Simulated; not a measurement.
# C₃H₇NSi: one molecule under many settings

How do the results and run time of C₃H₇NSi respond when the settings are drawn wide?

The runs use an electronic-structure code, Gaussian basis; the settings change from run to run.

## 1. The molecule

An earlier PBE0-D4 in a triple-zeta def2 set relaxation fixed the geometry.

SMILES `C#CN(C)[SiH3]`, 12 atoms, charge 0, spin multiplicity 1.

Atoms are counted from 1 here; the program's logs count them from 0.

Bond lengths: C1–C2 1.204 Å, C1–H6 1.063 Å, C2–N3 1.336 Å, N3–C4 1.459 Å, N3–Si5 1.744 Å, C4–H7 1.094 Å, C4–H8 1.091 Å, C4–H9 1.092 Å, Si5–H10 1.481 Å, Si5–H11 1.485 Å, Si5–H12 1.488 Å. Angles: C2–C1–H6 179.4°, C1–C2–N3 179.6°, C2–N3–C4 116.8°, C2–N3–Si5 118.9°, C4–N3–Si5 122.9°, N3–C4–H7 111.6°, N3–C4–H8 109.2°, N3–C4–H9 110.0°, H7–C4–H8 108.8°, H7–C4–H9 108.7°, H8–C4–H9 108.5°, N3–Si5–H10 108.3°, N3–Si5–H11 106.3°, N3–Si5–H12 112.6°, H10–Si5–H11 111.7°, H10–Si5–H12 109.2°, H11–Si5–H12 108.8°.

## 2. B97M-V/aug-cc-pVDZ

Options: a grid of angular degree 47.

in.yaml

```yaml
crystal:
  periodic: [false, false, false]
  atoms:
    - {symbol: C, position_ang: [-0.174343, 2.324676, 0.968789]}
    - {symbol: C, position_ang: [-0.162502, 1.210149, 0.512919]}
    - {symbol: N, position_ang: [-0.147744, -0.023292, -0.000526]}
    - {symbol: C, position_ang: [-0.806470, -1.067738, 0.775972]}
    - {symbol: Si, position_ang: [0.914449, -0.366506, -1.340042]}
    - {symbol: H, position_ang: [-0.191206, 3.311481, 1.362463]}
    - {symbol: H, position_ang: [-0.287710, -1.255843, 1.720943]}
    - {symbol: H, position_ang: [-0.822383, -1.990610, 0.194718]}
    - {symbol: H, position_ang: [-1.836559, -0.777781, 0.994565]}
    - {symbol: H, position_ang: [0.853797, 0.772850, -2.283876]}
    - {symbol: H, position_ang: [0.412415, -1.619552, -1.958511]}
    - {symbol: H, position_ang: [2.325154, -0.573134, -0.913411]}
basis:
  gaussian: {orbitals: aug-cc-pVDZ, final_grid: {core_spheres: 20, valence_spheres: 16, degree: 47}}
hamiltonian: {xc: {name: B97M-V}}
output: {forces: true}
```

Launch:

```bash
$ dft run in.yaml --threads 4 --pin off --events-out ev --progress --plain --max-ram 10444MiB
```

What it wrote:

```text
Functional definition: B97M-V
  name "B97M-V"
  cite "Mardirossian & Head-Gordon, J. Chem. Phys. 142, 074111 (2015) doi:10.1063/1.4907719"
  cite "Becke, J. Chem. Phys. 107, 8554 (1997) doi:10.1063/1.475007"
  cite "Vydrov & Van Voorhis, J. Chem. Phys. 133, 244103 (2010) doi:10.1063/1.3521275"
  # Of w^i u^j: cxij and so on, Table III.
  parameter cx00 = 1.000
  parameter cx01 = 1.308
  parameter cx02 = 1.901
  parameter cx10 = 0.416
  parameter cx11 = 3.070
  parameter css00 = 1.000
  parameter css02 = -1.855
  parameter css10 = -5.668
  parameter css32 = -20.497
  parameter css42 = -20.364
  parameter cos00 = 1.000
  parameter cos01 = 1.573
  parameter cos03 = -6.298
  parameter cos10 = 2.535
  parameter cos32 = -6.427
  parameter b = 6.0
  parameter c = 0.01
  gx(w, u) = cx00 + cx01*u + cx02*u^2 + (cx10 + cx11*u)*w
  gss(w, u) = css00 + css02*u^2 + css10*w + (css32*w^3 + css42*w^4)*u^2
  gos(w, u) = cos00 + cos01*u + cos03*u^3 + cos10*w + cos32*w^3*u^2
  exchange = spin_sum(e_x_unif_s*gx(b97_w, b97_u_x))
  correlation = spin_sum(e_c_pw_mod_same_spin*gss(b97_w, b97_u_same))
      + integral(e_c_pw_mod_opposite_spin*gos(b97_w_opposite, b97_u_opposite)) + vv10(b, c)
1701 factors; their error is unknown
mean field evaluation 1: about -12578.4886 eV, gradient 6.2e1 eV
mean field evaluation 2: about -12560.1440 eV, gradient 1.0e2 eV
mean field evaluation 4: about -12588.2508 eV, gradient 1.5e1 eV
mean field evaluation 8: about -12588.7956 eV, gradient 2.2e-1 eV
mean field evaluation 16: about -12588.7278 eV, gradient 1.5e-4 eV
mean field -12588.72784618 eV, -462.6272154007 hartree, gradient 1.1e-5 eV, S^2 0.000000; 0 other end points of the search recorded, 0 dependent functions left out
the calculation of the forces begins
reference -12588.72798237 eV, -462.6272204060 hartree; 23, 23 occupied and 159, 159 virtual orbitals, 1701 factors
Total energy: -12588.72798237 eV, -462.6272204060 hartree
Atom 0 at    -0.174343     2.324676     0.968789 Å, force    -0.000566     0.989279     0.396660 eV/Å
Atom 1 at    -0.162502     1.210149     0.512919 Å, force     0.006442    -0.824669    -0.272477 eV/Å
Atom 2 at    -0.147744    -0.023292    -0.000526 Å, force    -0.360827     0.124672     0.271023 eV/Å
Atom 3 at    -0.806470    -1.067738     0.775972 Å, force    -0.050341    -0.082800     0.075159 eV/Å
Atom 4 at     0.914449    -0.366506    -1.340042 Å, force     0.310499    -0.104488    -0.413890 eV/Å
Atom 5 at    -0.191206     3.311481     1.362463 Å, force    -0.004050    -0.046539    -0.022300 eV/Å
Atom 6 at    -0.287710    -1.255843     1.720943 Å, force     0.019936    -0.017267     0.055198 eV/Å
Atom 7 at    -0.822383    -1.990610     0.194718 Å, force     0.004684    -0.018134    -0.020185 eV/Å
Atom 8 at    -1.836559    -0.777781     0.994565 Å, force    -0.039258     0.012798     0.014138 eV/Å
Atom 9 at     0.853797     0.772850    -2.283876 Å, force    -0.012138     0.111996    -0.085329 eV/Å
Atom 10 at     0.412415    -1.619552    -1.958511 Å, force    -0.051110    -0.120899    -0.051261 eV/Å
Atom 11 at     2.325154    -0.573134    -0.913411 Å, force     0.176728    -0.023946     0.053263 eV/Å
Dipole moment:    -0.057292    -0.293931     0.003366 e Å
```

Run time: 4.9 s. Hardware: 4 threads of AMD EPYC 7R13, shared host; peak memory 0.33 GiB.

Largest force 1.066 eV/Å, dipole 1.44 D.

## 3. wB97/aug-pcseg-2

Options: multiplicity 3, restricted open-shell orbitals, coordinates scaled by 0.96.

in.yaml

```yaml
crystal:
  periodic: [false, false, false]
  atoms:
    - {symbol: C, position_ang: [-0.167369, 2.231689, 0.930037]}
    - {symbol: C, position_ang: [-0.156002, 1.161743, 0.492402]}
    - {symbol: N, position_ang: [-0.141834, -0.022360, -0.000505]}
    - {symbol: C, position_ang: [-0.774211, -1.025029, 0.744933]}
    - {symbol: Si, position_ang: [0.877871, -0.351846, -1.286440]}
    - {symbol: H, position_ang: [-0.183557, 3.179022, 1.307964]}
    - {symbol: H, position_ang: [-0.276202, -1.205609, 1.652105]}
    - {symbol: H, position_ang: [-0.789487, -1.910985, 0.186930]}
    - {symbol: H, position_ang: [-1.763097, -0.746670, 0.954783]}
    - {symbol: H, position_ang: [0.819645, 0.741936, -2.192521]}
    - {symbol: H, position_ang: [0.395918, -1.554770, -1.880170]}
    - {symbol: H, position_ang: [2.232148, -0.550209, -0.876875]}
basis:
  gaussian: {orbitals: aug-pcseg-2}
magnetization: {spin_polarized: false, initial_magnetization: 2}
hamiltonian: {xc: {name: wB97}}
```

Launched as before.

What it wrote:

```text
Functional definition: wB97
  name "wB97"
  cite "Chai & Head-Gordon, J. Chem. Phys. 128, 084106 (2008) doi:10.1063/1.2834918"
  cite "Becke, J. Chem. Phys. 107, 8554 (1997) doi:10.1063/1.475007"
  parameter omega = 0.4/bohr
  parameter cx1 = 1.13116
  parameter cx2 = -2.74915
  parameter cx3 = 12.0900
  parameter cx4 = -5.71642
  parameter css1 = -2.55352
  parameter css2 = 11.8926
  parameter css3 = -26.9452
  parameter css4 = 17.0927
  parameter cos1 = 3.99051
  parameter cos2 = -17.0066
  parameter cos3 = 1.07292
  parameter cos4 = 8.88211
  # The coefficients of nought are those of the uniform gas.
  exchange = spin_sum(e_x_unif_sr(omega)*poly(b97_u_x, 1, cx1, cx2, cx3, cx4)) + exact_x_lr(omega)
  correlation = spin_sum(e_c_pw_same_spin*poly(b97_u_same, 1, css1, css2, css3, css4))
      + integral(e_c_pw_opposite_spin*poly(b97_u_opposite, 1, cos1, cos2, cos3, cos4))
1553 factors; their error is unknown
915 factors; integrals over basis functions are off by at most 3.3e-5 eV
mean field evaluation 1: about -12578.6806 eV, gradient 4.6e1 eV
mean field evaluation 2: about -12576.9791 eV, gradient 4.8e1 eV
mean field evaluation 4: about -12583.9071 eV, gradient 1.5e1 eV
mean field evaluation 8: about -12585.1512 eV, gradient 7.6e-1 eV
mean field evaluation 16: about -12585.1962 eV, gradient 1.6e-1 eV
mean field evaluation 32: about -12585.1863 eV, gradient 2.3e-5 eV
mean field evaluation 64: about -12584.9553 eV, gradient 4.5e0 eV
mean field evaluation 96: about -12585.1807 eV, gradient 2.7e-1 eV
mean field -12585.18631066 eV, -462.4970663709 hartree, gradient 3.9e-6 eV, S^2 2.000000; 8 other end points of the search recorded, 0 dependent functions left out
reference -12585.18631258 eV, -462.4970664416 hartree; 24, 22 occupied and 371, 373 virtual orbitals, 1553 factors
Total energy: -12585.18631258 eV, -462.4970664416 hartree
```

It took 1.8 min on 4 threads of AMD EPYC 7R13, shared host; peak memory 2.9 GiB.

## 4. B97/6-31G*

Options: charge -1, multiplicity 2.

in.yaml

```yaml
crystal:
  periodic: [false, false, false]
  atoms:
    - {symbol: C, position_ang: [-0.174343, 2.324676, 0.968789]}
    - {symbol: C, position_ang: [-0.162502, 1.210149, 0.512919]}
    - {symbol: N, position_ang: [-0.147744, -0.023292, -0.000526]}
    - {symbol: C, position_ang: [-0.806470, -1.067738, 0.775972]}
    - {symbol: Si, position_ang: [0.914449, -0.366506, -1.340042]}
    - {symbol: H, position_ang: [-0.191206, 3.311481, 1.362463]}
    - {symbol: H, position_ang: [-0.287710, -1.255843, 1.720943]}
    - {symbol: H, position_ang: [-0.822383, -1.990610, 0.194718]}
    - {symbol: H, position_ang: [-1.836559, -0.777781, 0.994565]}
    - {symbol: H, position_ang: [0.853797, 0.772850, -2.283876]}
    - {symbol: H, position_ang: [0.412415, -1.619552, -1.958511]}
    - {symbol: H, position_ang: [2.325154, -0.573134, -0.913411]}
basis:
  gaussian: {orbitals: "6-31G*"}
total_charge: -1
magnetization: {spin_polarized: true, initial_magnetization: 1}
hamiltonian: {xc: {name: B97}}
```

Launched as before.

What it wrote:

```text
Functional definition: B97
  name "B97"
  cite "Becke, J. Chem. Phys. 107, 8554 (1997) doi:10.1063/1.475007"
  parameter cx = 0.1943
  parameter cx0 = 0.8094
  parameter cx1 = 0.5073
  parameter cx2 = 0.7481
  parameter css0 = 0.1737
  parameter css1 = 2.3487
  parameter css2 = -2.4868
  parameter cos0 = 0.9454
  parameter cos1 = 0.7471
  parameter cos2 = -4.5961
  exchange = spin_sum(e_x_unif_s*poly(b97_u_x, cx0, cx1, cx2)) + cx*exact_x
  correlation = spin_sum(e_c_pw_same_spin*poly(b97_u_same, css0, css1, css2))
      + integral(e_c_pw_opposite_spin*poly(b97_u_opposite, cos0, cos1, cos2))
959 factors; integrals over basis functions are off by at most 7.9e-4 eV
mean field evaluation 1: about -12581.5868 eV, gradient 2.5e1 eV
mean field evaluation 2: about -12579.1696 eV, gradient 3.3e1 eV
mean field evaluation 4: about -12584.6172 eV, gradient 1.9e0 eV
mean field evaluation 8: about -12584.9104 eV, gradient 2.1e-1 eV
mean field evaluation 16: about -12584.9107 eV, gradient 1.9e-3 eV
mean field evaluation 32: about -12584.7826 eV, gradient 9.3e-1 eV
mean field -12584.91074233 eV, -462.4869394217 hartree, gradient 3.8e-5 eV, S^2 0.751112; 3 other end points of the search recorded, 0 dependent functions left out
reference -12584.91077641 eV, -462.4869406743 hartree; 24, 23 occupied and 69, 70 virtual orbitals, 959 factors
Total energy: -12584.91077641 eV, -462.4869406743 hartree
```

Run time: 5.5 s. Hardware: 4 threads of AMD EPYC 7R13, shared host; peak memory 0.37 GiB.

⟨S²⟩ 0.751.

## 5. MP2/STO-3G

This run has atoms shaken by 0.15 Å, finite nuclei, the search for lower states set to full.

in.yaml

```yaml
crystal:
  periodic: [false, false, false]
  atoms:
    - {symbol: C, position_ang: [-0.186902, 2.396516, 0.940135]}
    - {symbol: C, position_ang: [-0.329861, 1.276790, 0.320235]}
    - {symbol: N, position_ang: [0.145303, 0.002921, -0.182494]}
    - {symbol: C, position_ang: [-0.678073, -1.200256, 0.637312]}
    - {symbol: Si, position_ang: [1.219126, -0.281135, -1.169596]}
    - {symbol: H, position_ang: [-0.607631, 3.302655, 1.350091]}
    - {symbol: H, position_ang: [-0.240205, -1.318792, 1.584229]}
    - {symbol: H, position_ang: [-0.696585, -1.680555, 0.302609]}
    - {symbol: H, position_ang: [-1.474951, -0.517208, 0.739518]}
    - {symbol: H, position_ang: [0.880621, 0.722565, -2.287605]}
    - {symbol: H, position_ang: [0.370403, -1.504771, -2.001524]}
    - {symbol: H, position_ang: [2.204366, -0.663676, -0.876461]}
basis:
  gaussian: {orbitals: STO-3G, nuclear_model: gaussian}
hamiltonian: {xc: {name: HF}}
correlation: {method: mp2}
scf: {lower_state_search: full}
```

The command is unchanged.

What it wrote:

```text
Functional definition: HF
  name "HF"
  cite "Fock, Z. Phys. 61, 126 (1930) doi:10.1007/BF01340294"
  parent pbe
  exchange = exact_x
  correlation = 0
472 factors; integrals over basis functions are off by at most 3.2e-5 eV
mean field evaluation 1: about -12369.7730 eV, gradient 1.9e1 eV
mean field evaluation 2: about -12369.9365 eV, gradient 1.9e1 eV
mean field evaluation 4: about -12371.4375 eV, gradient 5.0e0 eV
mean field evaluation 8: about -12371.5188 eV, gradient 4.7e-4 eV
mean field -12371.51703421 eV, -454.6448652918 hartree, gradient 1.3e-6 eV, S^2 0.000000; 0 other end points of the search recorded, 0 dependent functions left out; unrestricted orbitals would lower it
mean field evaluation 16: about -12371.9927 eV, gradient 1.8e0 eV
9 core orbitals not correlated: weight in the atoms' cores, before any rotation towards them, 1.000 or more for the frozen orbitals, at most 0.000 for the correlated occupied ones
reference -12371.51703421 eV, -454.6448652918 hartree; 14, 14 occupied and 13, 13 virtual orbitals, 472 factors
second order -8.36740847 eV of doubles, -0.00000000 eV of singles
Total energy: -12379.88444268 eV, -454.9523618813 hartree
```

Wall time 0.25 s (4 threads of AMD EPYC 7R13, shared host).

## 6. B3LYP5/pcseg-2

This run has unrestricted orbitals, atoms shaken by 0.08 Å, high accuracy.

in.yaml

```yaml
crystal:
  periodic: [false, false, false]
  atoms:
    - {symbol: C, position_ang: [-0.149204, 2.424108, 0.998737]}
    - {symbol: C, position_ang: [-0.147349, 1.216049, 0.512096]}
    - {symbol: N, position_ang: [-0.171304, 0.042846, -0.110547]}
    - {symbol: C, position_ang: [-0.795548, -1.066249, 0.860984]}
    - {symbol: Si, position_ang: [0.924052, -0.283896, -1.294831]}
    - {symbol: H, position_ang: [-0.235873, 3.333996, 1.347567]}
    - {symbol: H, position_ang: [-0.313584, -1.349228, 1.740396]}
    - {symbol: H, position_ang: [-0.829709, -1.935658, 0.166778]}
    - {symbol: H, position_ang: [-1.826745, -0.847077, 0.935672]}
    - {symbol: H, position_ang: [0.949578, 0.803536, -2.295660]}
    - {symbol: H, position_ang: [0.483222, -1.601025, -1.846467]}
    - {symbol: H, position_ang: [2.257490, -0.544836, -0.879188]}
basis:
  gaussian: {orbitals: pcseg-2}
magnetization: {spin_polarized: true, initial_magnetization: 0}
hamiltonian: {xc: {name: B3LYP5}}
accuracy: high
output: {forces: true}
```

Same command.

What it wrote:

```text
Functional definition: B3LYP5
  name "B3LYP5"
  cite "Stephens, Devlin, Chabalowski & Frisch, J. Phys. Chem. 98, 11623 (1994) doi:10.1021/j100096a001"
  cite "Becke, Phys. Rev. A 38, 3098 (1988) doi:10.1103/PhysRevA.38.3098"
  cite "Lee, Yang & Parr, Phys. Rev. B 37, 785 (1988) doi:10.1103/PhysRevB.37.785"
  cite "Vosko, Wilk & Nusair, Can. J. Phys. 58, 1200 (1980) doi:10.1139/p80-159"
  parameter a0 = 0.2
  parameter ax = 0.72
  parameter ac = 0.81
  exchange = (1 - a0 - ax)*slater_x + ax*b88_x + a0*exact_x
  correlation = (1 - ac)*vwn5_c + ac*lyp_c
4572 factors; integrals over basis functions are off by at most 2.0e-8 eV
mean field evaluation 1: about -12579.3920 eV, gradient 4.3e1 eV
mean field evaluation 2: about -12576.4046 eV, gradient 4.8e1 eV
mean field evaluation 4: about -12587.6584 eV, gradient 4.3e0 eV
mean field evaluation 8: about -12587.9200 eV, gradient 8.4e-1 eV
mean field evaluation 16: about -12587.9232 eV, gradient 9.7e-5 eV
mean field -12587.92319878 eV, -462.5976451544 hartree, gradient 5.1e-8 eV, S^2 0.000000; 0 other end points of the search recorded, 0 dependent functions left out
the calculation of the forces begins
reference -12587.92324780 eV, -462.5976469559 hartree; 23, 23 occupied and 229, 229 virtual orbitals, 4572 factors
Total energy: -12587.92324780 eV, -462.5976469559 hartree
Atom 0 at    -0.149204     2.424108     0.998737 Å, force     0.401139   -11.147244    -4.367711 eV/Å
Atom 1 at    -0.147349     1.216049     0.512096 Å, force    -0.194009     8.166909     2.632272 eV/Å
Atom 2 at    -0.171304     0.042846    -0.110547 Å, force    -2.369447    -0.685048     4.892043 eV/Å
Atom 3 at    -0.795548    -1.066249     0.860984 Å, force    -0.069125    -0.442226    -5.061319 eV/Å
Atom 4 at     0.924052    -0.283896    -1.294831 Å, force     0.925807    -1.286140    -2.880335 eV/Å
Atom 5 at    -0.235873     3.333996     1.347567 Å, force    -0.316041     3.931792     1.591312 eV/Å
Atom 6 at    -0.313584    -1.349228     1.740396 Å, force     1.132908     0.333967     1.375636 eV/Å
Atom 7 at    -0.829709    -1.935658     0.166778 Å, force     0.289997     0.144451     0.680719 eV/Å
Atom 8 at    -1.826745    -0.847077     0.935672 Å, force    -0.890874     0.742078     0.719037 eV/Å
Atom 9 at     0.949578     0.803536    -2.295660 Å, force    -0.120214    -0.011891     0.035770 eV/Å
Atom 10 at     0.483222    -1.601025    -1.846467 Å, force    -0.042036     0.252542    -0.177624 eV/Å
Atom 11 at     2.257490    -0.544836    -0.879188 Å, force     1.251896     0.000809     0.560201 eV/Å
Dipole moment:    -0.112714    -0.364988     0.080165 e Å
```

Wall time 25 s (4 threads of AMD EPYC 7R13, shared host); peak memory 2.1 GiB.

Largest force 11.979 eV/Å, dipole 1.87 D, ⟨S²⟩ 0.000.

## 7. B2PLYP/STO-3G

Options: multiplicity 3, coordinates scaled by 1.25.

in.yaml

```yaml
crystal:
  periodic: [false, false, false]
  atoms:
    - {symbol: C, position_ang: [-0.217928, 2.905845, 1.210986]}
    - {symbol: C, position_ang: [-0.203127, 1.512687, 0.641148]}
    - {symbol: N, position_ang: [-0.184679, -0.029115, -0.000658]}
    - {symbol: C, position_ang: [-1.008088, -1.334673, 0.969965]}
    - {symbol: Si, position_ang: [1.143062, -0.458133, -1.675053]}
    - {symbol: H, position_ang: [-0.239007, 4.139351, 1.703078]}
    - {symbol: H, position_ang: [-0.359638, -1.569804, 2.151178]}
    - {symbol: H, position_ang: [-1.027978, -2.488262, 0.243398]}
    - {symbol: H, position_ang: [-2.295699, -0.972226, 1.243207]}
    - {symbol: H, position_ang: [1.067246, 0.966062, -2.854845]}
    - {symbol: H, position_ang: [0.515519, -2.024441, -2.448139]}
    - {symbol: H, position_ang: [2.906443, -0.716418, -1.141764]}
basis:
  gaussian: {orbitals: STO-3G}
magnetization: {spin_polarized: true, initial_magnetization: 2}
hamiltonian: {xc: {name: B2PLYP}}
```

Launched as before.

What it wrote:

```text
Functional definition: B2PLYP
  name "B2PLYP"
  cite "Grimme, J. Chem. Phys. 124, 034108 (2006) doi:10.1063/1.2148954"
  cite "Becke, Phys. Rev. A 38, 3098 (1988) doi:10.1103/PhysRevA.38.3098"
  cite "Lee, Yang & Parr, Phys. Rev. B 37, 785 (1988) doi:10.1103/PhysRevB.37.785"
  parameter a = 0.53
  parameter c = 0.27
  exchange = (1 - a)*b88_x + a*exact_x
  correlation = (1 - c)*lyp_c + c*(mp2_os + mp2_ss)
460 factors; integrals over basis functions are off by at most 3.9e-5 eV
mean field evaluation 1: about -12406.5150 eV, gradient 1.5e1 eV
mean field evaluation 2: about -12406.4825 eV, gradient 1.4e1 eV
mean field evaluation 4: about -12408.6328 eV, gradient 4.4e0 eV
mean field evaluation 8: about -12409.0660 eV, gradient 1.2e0 eV
mean field evaluation 16: about -12409.5246 eV, gradient 2.8e-3 eV
mean field evaluation 32: about -12409.5200 eV, gradient 3.0e-1 eV
mean field evaluation 64: about -12409.5730 eV, gradient 6.6e-1 eV
mean field evaluation 96: about -12409.1323 eV, gradient 2.7e-6 eV
mean field -12409.52456009 eV, -456.0416161055 hartree, gradient 1.5e-6 eV, S^2 2.857145; 6 other end points of the search recorded, 0 dependent functions left out
9 core orbitals not correlated: weight in the atoms' cores, before any rotation towards them, 1.000 or more for the frozen orbitals, at most 0.000 for the correlated occupied ones
reference -12409.52471388 eV, -456.0416217570 hartree; 15, 13 occupied and 12, 14 virtual orbitals, 460 factors
second order -12.26359847 eV of doubles, -0.00000000 eV of singles
Total energy: -12412.83588546 eV, -456.1633050684 hartree
```

Run time: 3.7 s. Hardware: 4 threads of AMD EPYC 7R13, shared host.

⟨S²⟩ 2.857. The spin excess of 0.86 shows a contaminated determinant.

## 8. PBE0-DH/def2-SVP

Options: unrestricted orbitals.

in.yaml

```yaml
crystal:
  periodic: [false, false, false]
  atoms:
    - {symbol: C, position_ang: [-0.174343, 2.324676, 0.968789]}
    - {symbol: C, position_ang: [-0.162502, 1.210149, 0.512919]}
    - {symbol: N, position_ang: [-0.147744, -0.023292, -0.000526]}
    - {symbol: C, position_ang: [-0.806470, -1.067738, 0.775972]}
    - {symbol: Si, position_ang: [0.914449, -0.366506, -1.340042]}
    - {symbol: H, position_ang: [-0.191206, 3.311481, 1.362463]}
    - {symbol: H, position_ang: [-0.287710, -1.255843, 1.720943]}
    - {symbol: H, position_ang: [-0.822383, -1.990610, 0.194718]}
    - {symbol: H, position_ang: [-1.836559, -0.777781, 0.994565]}
    - {symbol: H, position_ang: [0.853797, 0.772850, -2.283876]}
    - {symbol: H, position_ang: [0.412415, -1.619552, -1.958511]}
    - {symbol: H, position_ang: [2.325154, -0.573134, -0.913411]}
basis:
  gaussian: {orbitals: def2-SVP}
magnetization: {spin_polarized: true, initial_magnetization: 0}
hamiltonian: {xc: {name: PBE0-DH}}
```

Launched as before.

What it wrote:

```text
Functional definition: PBE0-DH
  name "PBE0-DH"
  cite "Brémond & Adamo, J. Chem. Phys. 135, 024106 (2011) doi:10.1063/1.3604569"
  cite "Perdew, Burke & Ernzerhof, Phys. Rev. Lett. 77, 3865 (1996) doi:10.1103/PhysRevLett.77.3865"
  parameter a = 1/2
  parameter c = 1/8
  exchange = (1 - a)*pbe_x + a*exact_x
  correlation = (1 - c)*pbe_c + c*(mp2_os + mp2_ss)
1106 factors; integrals over basis functions are off by at most 1.3e-3 eV
mean field evaluation 1: about -12568.7512 eV, gradient 2.5e1 eV
mean field evaluation 2: about -12568.7500 eV, gradient 2.5e1 eV
mean field evaluation 4: about -12571.8777 eV, gradient 2.2e0 eV
mean field evaluation 8: about -12571.8984 eV, gradient 1.3e-1 eV
mean field evaluation 16: about -12571.8985 eV, gradient 2.2e-5 eV
mean field -12571.89851177 eV, -462.0087487688 hartree, gradient 5.0e-6 eV, S^2 0.000000; 0 other end points of the search recorded, 0 dependent functions left out
9 core orbitals not correlated: weight in the atoms' cores, before any rotation towards them, 1.000 or more for the frozen orbitals, at most 0.000 for the correlated occupied ones
reference -12571.89853146 eV, -462.0087494921 hartree; 14, 14 occupied and 86, 86 virtual orbitals, 1106 factors
second order -22.46226868 eV of doubles, -0.00000000 eV of singles
Total energy: -12574.70631504 eV, -462.1119336357 hartree
```

Wall time 2.2 s (4 threads of AMD EPYC 7R13, shared host); peak memory 0.31 GiB.

⟨S²⟩ 0.000.

(Part 1 of 2 ends here.)
